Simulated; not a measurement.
# Bi3ClO4: guest atoms put in

The task, for Bi3ClO4: put Li on empty sites and find the uptake energy and the swelling.

Computed with an electronic-structure code (DFT PBE+D3(BJ), scalar-relativistic, plane waves, PAW, unless a step's input says otherwise).

2 further runs of the same task are left out: 2 set aside as unsound or not needed.

### Step 1. The starting structure

It takes space group C2/c (No. 15, monoclinic). Conventional cell: a = 19.239 Å, b = 5.693 Å, c = 5.709 Å, α = 90.00°, β = 106.94°, γ = 90.00°. Around Bi (site symmetry 2) lie 4 O at 2.26 to 2.38 Å. Bi (site symmetry 1) has 3 O at 2.11 to 2.15 Å as nearest neighbours. Cl (site symmetry -1) has 8 Bi at 3.25 to 3.62 Å as nearest neighbours. Around O (site symmetry 1) lie 2 Bi at 2.14 to 2.15 Å. Around O (site symmetry 1) lie 3 Bi at 2.11 to 2.38 Å.

As a file:

```cif
data_structure
_symmetry_space_group_name_H-M 'C2/c'
_symmetry_Int_Tables_number 15
_cell_length_a 19.2389
_cell_length_b 5.6935
_cell_length_c 5.7088
_cell_angle_alpha 90.000
_cell_angle_beta 106.944
_cell_angle_gamma 90.000
_cell_volume 598.17
loop_
_atom_site_label
_atom_site_type_symbol
_atom_site_symmetry_multiplicity
_atom_site_Wyckoff_symbol
_atom_site_fract_x
_atom_site_fract_y
_atom_site_fract_z
_atom_site_occupancy
Bi1 Bi 4 e 0.00000 0.71416 0.25000 1
Bi2 Bi 8 f 0.14670 0.21136 0.43629 1
Cl1 Cl 4 c 0.25000 0.25000 0.00000 1
O1 O 8 f 0.09098 0.03628 0.10320 1
O2 O 8 f 0.06858 0.55794 0.00108 1
```

It is the result of an earlier relaxation at this level (volume 18.69 Å³/atom; gap on the mesh: 2.30 eV).

Reference energy of this cell: -81081.5949 eV (16 atoms, 4×4×4 mesh, zero smearing).

### Step 2. Case: 1 Li put on empty site 1 in one host cell

The empty site lies 2.16 Å from the nearest host atom; the cell of 1 host cell is widened for the start only if the site is tight.

The cell holds 6 Bi, 2 Cl, 8 O, 1 Li: a = 10.032 Å, b = 10.032 Å, c = 5.709 Å, α = 106.23°, β = 106.23°, γ = 32.97°.

### Step 3. A first look at the start

input.yaml

```yaml
crystal:
  lattice:
    - [9.6187433101, -2.8467325782, -0.1149149011]
    - [9.6187433101, 2.8467325782, -0.1149149011]
    - [-1.5983899583, 0.0, 5.4804525483]
  atoms:
    - { symbol: Bi, position: [0.285835808, 0.714164192, 0.75] }
    - { symbol: Bi, position: [0.714164192, 0.285835808, 0.25] }
    - { symbol: Bi, position: [0.9353402591, 0.3580531173, 0.9362919143] }
    - { symbol: Bi, position: [0.6419468827, 0.0646597409, 0.5637080857] }
    - { symbol: Bi, position: [0.0646597409, 0.6419468827, 0.0637080857] }
    - { symbol: Bi, position: [0.3580531173, 0.9353402591, 0.4362919143] }
    - { symbol: Cl, position: [0.0, 0.5, 0.5] }
    - { symbol: Cl, position: [0.5, 0.0, 0.0] }
    - { symbol: O, position: [0.0547026722, 0.1272542674, 0.6031965538] }
    - { symbol: O, position: [0.8727457326, 0.9452973278, 0.8968034462] }
    - { symbol: O, position: [0.9452973278, 0.8727457326, 0.3968034462] }
    - { symbol: O, position: [0.1272542674, 0.0547026722, 0.1031965538] }
    - { symbol: O, position: [0.5106436029, 0.6265220651, 0.501082134] }
    - { symbol: O, position: [0.3734779349, 0.4893563971, 0.998917866] }
    - { symbol: O, position: [0.4893563971, 0.3734779349, 0.498917866] }
    - { symbol: O, position: [0.6265220651, 0.5106436029, 0.001082134] }
    - { symbol: Li, position: [0.1944444444, 0.8055555556, 0.25] }
basis:
  ecutwfc: 420
kpoints:
  mp_grid: { grid: [4, 4, 4] }
hamiltonian:
  xc: pbe
  dispersion: d3bj
scf:
  occupations: { method: gaussian, width: 0.1 }
output:
  forces: true
  stress: true
  eigenvalues: true
```

Run with:

```console
$ dft run input.yaml --threads 4 --pin off --max-ram 9216MiB --backend cpu --events-out ev --progress --plain --runs-dir out
```

Output, shortened:

```text
[...]
SCF converged after 9 iterations
Free energy (F): -81285.817966 eV
[...]
E sigma→0 (E₀):  -81285.799439 eV
Entropy (-TS):   -0.037054 eV (-2.180 meV/atom)
Fermi energy:    11.004055 eV
[...]
--- Forces (eV/Å), atoms counted from 1 ---
  atom   1  Bi    -0.00000000    -0.20240948     0.00000000
  atom   2  Bi     0.00000000     0.00932662    -0.00000000
  atom   3  Bi     0.81087221     0.25789177     0.08628873
  atom   4  Bi    -0.81087221     0.25789177    -0.08628873
  atom   5  Bi    -2.27790866     0.03255976    -0.58509881
  atom   6  Bi     2.27790866     0.03255976     0.58509881
  atom   7  Cl    -0.00519326    -0.01023348    -0.01996244
  atom   8  Cl     0.00519326    -0.01023348     0.01996244
[...]
--- Stress (GPa, compression-positive) ---
        4.211204       0.000000      -0.145335
        0.000000       3.789303      -0.000000
       -0.145335      -0.000000       3.119567
  P = ⅓ Tr σ = 3.7067 GPa (37.067 kbar)
--- Band table (eV; the first three rows and the last of 24) ---
[...]
```

Wall time 23 s (4 threads of Arm Neoverse V1, shared host); peak memory 1.2 GiB.

Read-out: pressure 3.7 GPa, largest force 2.35 eV/Å, gap on this mesh none (metal). Stress or forces are large, so a loose relaxation on a coarse mesh comes first.

### Step 4. Rough relaxation on the coarse mesh

Edit input.yaml of step 3 so:

```diff
@@ -36 +36,6 @@
   eigenvalues: true
+relax:
+  adjacent_minimum: "off"
+  f_tol: 0.0325
+  max_steps: 70
+  cell: { stress_tol: 0.24 }
```

Run with:

```console
$ dft run input.yaml --threads 4 --pin off --max-ram 9216MiB --backend cpu --events-out ev --progress --plain --runs-dir out
```

Output, shortened:

```text
Warning: RAYON_NUM_THREADS=4 ignored (pool sized by the plan → 4); use --threads N
[...]
Pseudopotentials: kind: paw
Pseudopotential: Bi, paw, valence charge 15, recommended cutoff 420 eV (normal), Bi.paw
Pseudopotential: Cl, paw, valence charge 7, recommended cutoff 420 eV (normal), Cl.paw
Pseudopotential: O, paw, valence charge 6, recommended cutoff 420 eV (normal), O.paw
Pseudopotential: Li, paw, valence charge 3, recommended cutoff 420 eV (normal), Li.paw
Functional definition: PBE
[...]
Crystal: 17 atoms, lattice volume = 299.086 Å³
Basis set: ecut = 420 eV, 5891 PW (Γ), exchange–correlation on 144×144×80 points (8 copies of the dense FFT grid, shifted against one another)
Bands: 95, of which v1, the nominal top of the filled ones, is band 78 counted from 1 (77 counted from 0)
Symmetry: 2 space group operations
Space group: C2 (ITA 5), of the structure as read, at distance tolerance 6.7e-5 Å
[...]
relax step   9: F+E_penalty+E_count = -81286.70045822 eV  Δ(F+E_penalty+E_count) = -4.045e-2 eV  max|allowed force component| = 2.223e-2 eV/Å  Δτ_max = 0.0000 Å  P = +0.174 GPa  Ω = 311.169 Å³  stress off target by 2.47e-1 GPa  SCF on the basis re-selected at this cell (its energy is not [...]
relax step  10: F+E_penalty+E_count = -81286.69652445 eV  Δ(F+E_penalty+E_count) = +3.934e-3 eV  max|allowed force component| = 3.951e-2 eV/Å  Δτ_max = 0.0113 Å  P = -0.121 GPa  Ω = 313.526 Å³  energy of the carried Pulay correction = -5.226e-3 eV  (7 SCF iters, dr2 threshold 1.53e-7 eV, accepted)
relax step  11: F+E_penalty+E_count = -81286.69866564 eV  Δ(F+E_penalty+E_count) = -2.141e-3 eV  max|allowed force component| = 1.778e-2 eV/Å  Δτ_max = 0.0059 Å  P = -0.030 GPa  Ω = 312.860 Å³  energy of the carried Pulay correction = -3.742e-3 eV  (6 SCF iters, dr2 threshold 9.76e-8 eV, accepted)
[...]
SCF iter   4: F=-81286.702628 eV  HF=-81286.702628 eV  |F-HF|=2.56e-9  |Δ(HF+E_count)|=   1.11e-7  Δρ=4.99e-7  dr2=6.72e-10  ethr=2.53e-12  ⟨swp⟩=4.4  Hψ=10763  notcnv=0
```

### Step 5. The log goes on: 1 Li put on empty site 1 of 1 host cells, relaxed

The log, continued:

```text
SCF 12 converged in 4 iterations: F = -81286.702628 eV  dr2 = 6.72e-10
relax step  12: F+E_penalty+E_count = -81286.70262755 eV  Δ(F+E_penalty+E_count) = -3.962e-3 eV  max|allowed force component| = 1.781e-2 eV/Å  Δτ_max = 0.0000 Å  P = -0.023 GPa  Ω = 312.860 Å³  stress off target by 5.24e-2 GPa  SCF on the basis re-selected at this cell (its energy is not comparable with the rows above)  (4 SCF iters)
basis re-selected at this cell: Δ(F+E_penalty+E_count) = -3.962e-3 eV, ΔP = +0.006 GPa vs the last step (what re-selecting the basis moved, of the pressure what is left beyond the Pulay correction that the steps carried, after the strain that the cell walked since its last selection, with what the two solves' SCF thresholds leave and, on support functions, any second-order correction that the steps lacked; it is no measure of the basis error at this ecutwfc). This SCF's stress stands 5.24e-2 GPa from its target on what of the cell is left free (relax.cell.stress_tol is 2.40e-1 GPa) and its largest allowed force component is 1.78e-2 eV/Å (relax.f_tol is 3.25e-2 eV/Å): within both
SCF converged after 4 iterations
Free energy (F): -81286.702628 eV
Harris-Foulkes:  -81286.702628 eV  (|F-HF|=2.56e-9)
Internal energy: -81286.666787 eV  (E = F + TS)
E sigma→0 (E₀):  -81286.684707 eV
Entropy (-TS):   -0.035841 eV (-2.108 meV/atom)
Fermi energy:    10.279368 eV
--- Per-component energies (eV) ---
  E_band       = -816.537914
  E_kinetic    = 3549.760647
  E_local      = -14217.142519  (includes V_loc(G=0)·N_el)
  E_nonlocal   = 3793.139989
  E_hartree    = 4975.190966
  E_xc         = -1725.722468
  E_vxc        = -1878.935778  (∫ρ·V_xc dr)
  E_paw        = -66584.825840  (= ΣΔE_a)
  E_vpaw       = -2013.757705  (= ΣTr[D̂ρ^β])
  E_aug_tail   = 0.016425  (compensation charges beyond the density's cutoff)
  E_ewald      = -11072.807299
  E_disp       = -4.276687  (pairwise vdW)
  E_smearing   = -0.035841  (= −TS)
  E_closure    = -0.000000  (closes the sum)
  Σ components = -81286.702628   (vs F -81286.702628, Δ=0.00e0)
--- Forces (eV/Å), atoms counted from 1 ---
  atom   1  Bi     0.00000000    -0.01549550    -0.00000000
  atom   2  Bi     0.00000000     0.01780931     0.00000000
  atom   3  Bi    -0.00514740    -0.00162723    -0.00237239
  atom   4  Bi     0.00514740    -0.00162723     0.00237239
  atom   5  Bi     0.00102801    -0.00026020     0.00357539
  atom   6  Bi    -0.00102801    -0.00026020    -0.00357539
  atom   7  Cl    -0.00049924    -0.00023279    -0.00073519
  atom   8  Cl     0.00049924    -0.00023279     0.00073519
  atom   9  O     -0.00506744     0.00120279     0.00252312
  atom  10  O      0.00506744     0.00120279    -0.00252312
  atom  11  O     -0.00252133     0.00437084     0.00182430
  atom  12  O      0.00252133     0.00437084    -0.00182430
  atom  13  O     -0.00094801    -0.00826841     0.00212721
  atom  14  O      0.00094801    -0.00826841    -0.00212721
  atom  15  O      0.00008714     0.00361207     0.00056497
  atom  16  O     -0.00008714     0.00361207    -0.00056497
  atom  17  Li     0.00000000     0.00009233    -0.00000000
  max |Σ_I F_I| component: 2.47e-7 eV/Å
--- Stress (GPa, compression-positive) ---
       -0.052395      -0.000000       0.001497
       -0.000000      -0.009952       0.000000
        0.001498       0.000000      -0.008020
  P = ⅓ Tr σ = -0.0235 GPa (-0.235 kbar)
--- Band table (eV; the first three rows and the last of 24) ---
  k-point 0: bands = ["-36.4921", "-14.7721", "-14.7695", "-14.7370", "-14.7199", "-14.6659", "-14.6518", "-14.5567", "-14.5561", "-14.5369", "-14.5354", "-14.5149", "-14.5131", "-14.5045", "-14.5041", "-14.4505", "-14.4500", "-14.4297", "-14.4292", "-14.3957", "-14.3927", "-14.3833", "-14.3583", "-14.3215", "-14.3054", "-14.2668", "-14.2654", "-14.2581", "-14.2476", "-14.2040", "-14.2034", "-10.7688", "-10.2633", "-9.4349", "-9.3406", "-8.9987", "-8.7749", "-8.7542", "-8.7378", "-6.4872", "-6.2359", "-2.4430", "-2.3920", "-2.2081", "-1.9065", "-1.0804", "0.1957", "2.9793", "3.0486", "3.2496", "3.4780", "3.6335", "3.6784", "3.9387", "3.9845", "4.2514", "4.4390", "4.5593", "4.8170", "4.9278", "5.3551", "5.4495", "5.4781", "5.5805", "5.7114", "5.7323", "5.7436", "5.9772", "6.0134", "6.1240", "6.2272", "6.5564", "6.5847", "6.6060", "6.6954", "6.8832", "7.2330", "10.1011", "10.1540", "10.4618", "10.5692", "11.4089", "11.4255", "11.6167", "12.1742", "12.3907", "12.6584", "12.8110", "13.0866", "13.1853", "13.5486", "13.7928", "14.1026", "14.2100", "14.3695"]
  k-point 1: bands = ["-36.4921", "-14.7632", "-14.7602", "-14.7408", "-14.7184", "-14.6623", "-14.6286", "-14.5607", "-14.5568", "-14.5395", "-14.5365", "-14.5303", "-14.5268", "-14.5139", "-14.5072", "-14.4513", "-14.4480", "-14.4319", "-14.4284", "-14.3955", "-14.3933", "-14.3851", "-14.3431", "-14.3288", "-14.3006", "-14.2726", "-14.2670", "-14.2594", "-14.2444", "-14.2134", "-14.2049", "-10.6150", "-10.1039", "-9.6525", "-9.3351", "-9.1872", "-8.8062", "-8.7826", "-8.6889", "-6.4413", "-6.2630", "-2.5423", "-2.2949", "-2.0371", "-1.6028", "-1.1465", "-0.1596", "3.0109", "3.1281", "3.1480", "3.3782", "3.4556", "3.6433", "4.0664", "4.1399", "4.2819", "4.4190", "4.7701", "4.9669", "5.2053", "5.2572", "5.3861", "5.4353", "5.5676", "5.5770", "5.6865", "5.7682", "5.7891", "5.9944", "6.1055", "6.3464", "6.4114", "6.4422", "6.6020", "6.7493", "6.9798", "7.0689", "10.3140", "10.4474", "10.5587", "11.0385", "11.0893", "11.4298", "11.5577", "12.0216", "12.2732", "12.3829", "12.5181", "13.0969", "13.2135", "13.6487", "13.8737", "13.9213", "14.2593", "14.9679"]
  k-point 2: bands = ["-36.4921", "-14.7597", "-14.7421", "-14.7399", "-14.7292", "-14.6240", "-14.5960", "-14.5900", "-14.5812", "-14.5515", "-14.5495", "-14.5341", "-14.5323", "-14.5134", "-14.5095", "-14.4500", "-14.4470", "-14.4345", "-14.4281", "-14.3959", "-14.3906", "-14.3876", "-14.3447", "-14.3163", "-14.2983", "-14.2764", "-14.2715", "-14.2588", "-14.2408", "-14.2256", "-14.2072", "-10.2795", "-10.0993", "-9.7529", "-9.5995", "-9.1326", "-8.9937", "-8.7596", "-8.6500", "-6.3436", "-6.3415", "-2.5210", "-2.4040", "-1.5919", "-1.4359", "-0.9357", "-0.8272", "2.9417", "3.0441", "3.2132", "3.3130", "3.7193", "3.8305", "3.9650", "3.9935", "4.3731", "4.3873", "4.5949", "4.7961", "5.1384", "5.1599", "5.4732", "5.4878", "5.6605", "5.6718", "5.8284", "5.8866", "5.9644", "6.0835", "6.1491", "6.1625", "6.3409", "6.3821", "6.5987", "6.7192", "6.8647", "6.9873", "10.2240", "10.2937", "10.8852", "11.1262", "11.4124", "11.4912", "11.6925", "11.8672", "12.0522", "12.4258", "12.6981", "12.9175", "13.4735", "13.5045", "13.6508", "13.8166", "14.3061", "14.3181"]
  k-point 23: bands = ["-36.4921", "-14.7589", "-14.7418", "-14.7399", "-14.7304", "-14.6239", "-14.5955", "-14.5889", "-14.5835", "-14.5535", "-14.5465", "-14.5355", "-14.5318", "-14.5134", "-14.5094", "-14.4534", "-14.4427", "-14.4356", "-14.4277", "-14.3944", "-14.3912", "-14.3891", "-14.3437", "-14.3162", "-14.2981", "-14.2765", "-14.2715", "-14.2590", "-14.2408", "-14.2256", "-14.2072", "-10.2789", "-10.0969", "-9.7575", "-9.6027", "-9.1311", "-8.9891", "-8.7598", "-8.6514", "-6.3444", "-6.3424", "-2.4105", "-2.3216", "-1.7830", "-1.6250", "-0.8784", "-0.7251", "3.0149", "3.0234", "3.1993", "3.3160", "3.6186", "3.7122", "4.1805", "4.2166", "4.3110", "4.3858", "4.9575", "4.9753", "5.1321", "5.1465", "5.2929", "5.3559", "5.4942", "5.5920", "5.6226", "5.8120", "6.0310", "6.0718", "6.1575", "6.2317", "6.3084", "6.3128", "6.5135", "6.6913", "6.8602", "6.9513", "10.7405", "10.7921", "10.9836", "11.1436", "11.1717", "11.2129", "11.6846", "11.9388", "12.1268", "12.1675", "12.6110", "12.8232", "12.9756", "13.0665", "13.8947", "13.9369", "14.5796", "14.7527"]
--- Relaxed structure (10 steps of the walk, 9 accepted, 2 SCFs on fresh bases) ---
  F+E_penalty+E_count = -81286.70262755 eV   max|allowed force component| = 1.781e-2 eV/Å   (the final SCF, on the basis selected at the relaxed cell)
  cell:  # Å, volume = 312.8599 Å³
    - [9.452171768422449, -2.9404825866016564, -0.05749981153568614]
    - [9.452171768422449, 2.9404825866016564, -0.05749981153568614]
    - [-1.536119933997014, -5.844099696931545e-18, 5.63754641551604]
  atoms:
    - { symbol: Bi, position: [0.3038299975267664, 0.6961700024732335, 0.7499999999999999] }
    - { symbol: Bi, position: [0.6884571583051318, 0.31154284169486834, 0.25000000000000006] }
    - { symbol: Bi, position: [0.9627105999859185, 0.32797074770560325, 0.9449457135625441] }
    - { symbol: Bi, position: [0.6720292522943969, 0.03728940001408164, 0.5550542864374567] }
    - { symbol: Bi, position: [0.03756955641222923, 0.6499242950803585, 0.0488615618243726] }
    - { symbol: Bi, position: [0.3500757049196414, 0.9624304435877706, 0.4511384381756275] }
    - { symbol: Cl, position: [0.010297417536977396, 0.4939200168849302, 0.5010255048824399] }
    - { symbol: Cl, position: [0.5060799831150697, -0.0102974175369774, -0.0010255048824399163] }
    - { symbol: O, position: [0.05229929226368175, 0.130350122276667, 0.6052493409624438] }
    - { symbol: O, position: [0.869649877723333, 0.9477007077363182, 0.8947506590375565] }
    - { symbol: O, position: [0.9698137786609216, 0.8577244210454844, 0.3799706814628236] }
    - { symbol: O, position: [0.1422755789545155, 0.030186221339078348, 0.12002931853717647] }
    - { symbol: O, position: [0.46489585299337466, 0.6600894591624814, 0.46069315428068147] }
    - { symbol: O, position: [0.3399105408375186, 0.5351041470066255, 1.0393068457193186] }
    - { symbol: O, position: [0.5111900726688494, 0.3583136801708554, 0.5222070369852466] }
    - { symbol: O, position: [0.6416863198291444, 0.4888099273311505, -0.022207036985246665] }
    - { symbol: Li, position: [0.1716734603725296, 0.8283265396274706, 0.25000000000000006] }
```

Run time: 5.5 min. Hardware: 4 threads of Arm Neoverse V1, shared host; peak memory 1.3 GiB.

The steps of the relaxation:

| step | energy from step 1 (eV/cell) | largest force component (eV/Å) | pressure (GPa) | volume (Å³) |
| --- | --- | --- | --- | --- |
| 1 | 0.0000 | 2.2779 | 3.71 | 299.09 |
| 2 | -0.5598 | 0.4123 | -1.67 | 307.79 |
| 3 | -0.7220 | 0.3673 | -0.61 | 307.67 |
| 4 | -0.8026 | 0.1635 | -0.02 | 308.07 |
| 5x | -0.7533 | 0.4001 | -0.76 | 315.31 |
| 6 | -0.8393 | 0.0692 | 0.04 | 310.93 |
| 7 | -0.8411 | 0.0462 | -0.04 | 311.19 |
| 8 | -0.8420 | 0.0222 | -0.02 | 311.17 |
| 9 | -0.8825 | 0.0222 | 0.17 | 311.17 |
| 10 | -0.8786 | 0.0395 | -0.12 | 313.53 |
| 11 | -0.8807 | 0.0178 | -0.03 | 312.86 |
| 12 | -0.8847 | 0.0178 | -0.02 | 312.86 |

Step 1 is the start. Steps 9, 12 repeat the geometry before on a plane-wave basis chosen anew for that cell, so the energy can jump there without any move; the table keeps such jumps. 1 step was tried and not accepted (marked x).

| input's cell | before | after | change |
| --- | --- | --- | --- |
| a (Å) | 10.032 | 9.899 | -1.3 % |
| b (Å) | 10.032 | 9.899 | -1.3 % |
| c (Å) | 5.709 | 5.843 | +2.4 % |
| α (°) | 106.23 | 104.87 | -1.36° |
| β (°) | 106.23 | 104.87 | -1.36° |
| γ (°) | 32.97 | 34.56 | +1.59° |
| volume (Å³/atom) | 17.59 | 18.40 | +4.6 % |

The largest move, 0.33 Å, apart from the change of the cell, is shared by several atoms, O13 among them.

(Continued in part 2 of 2.)
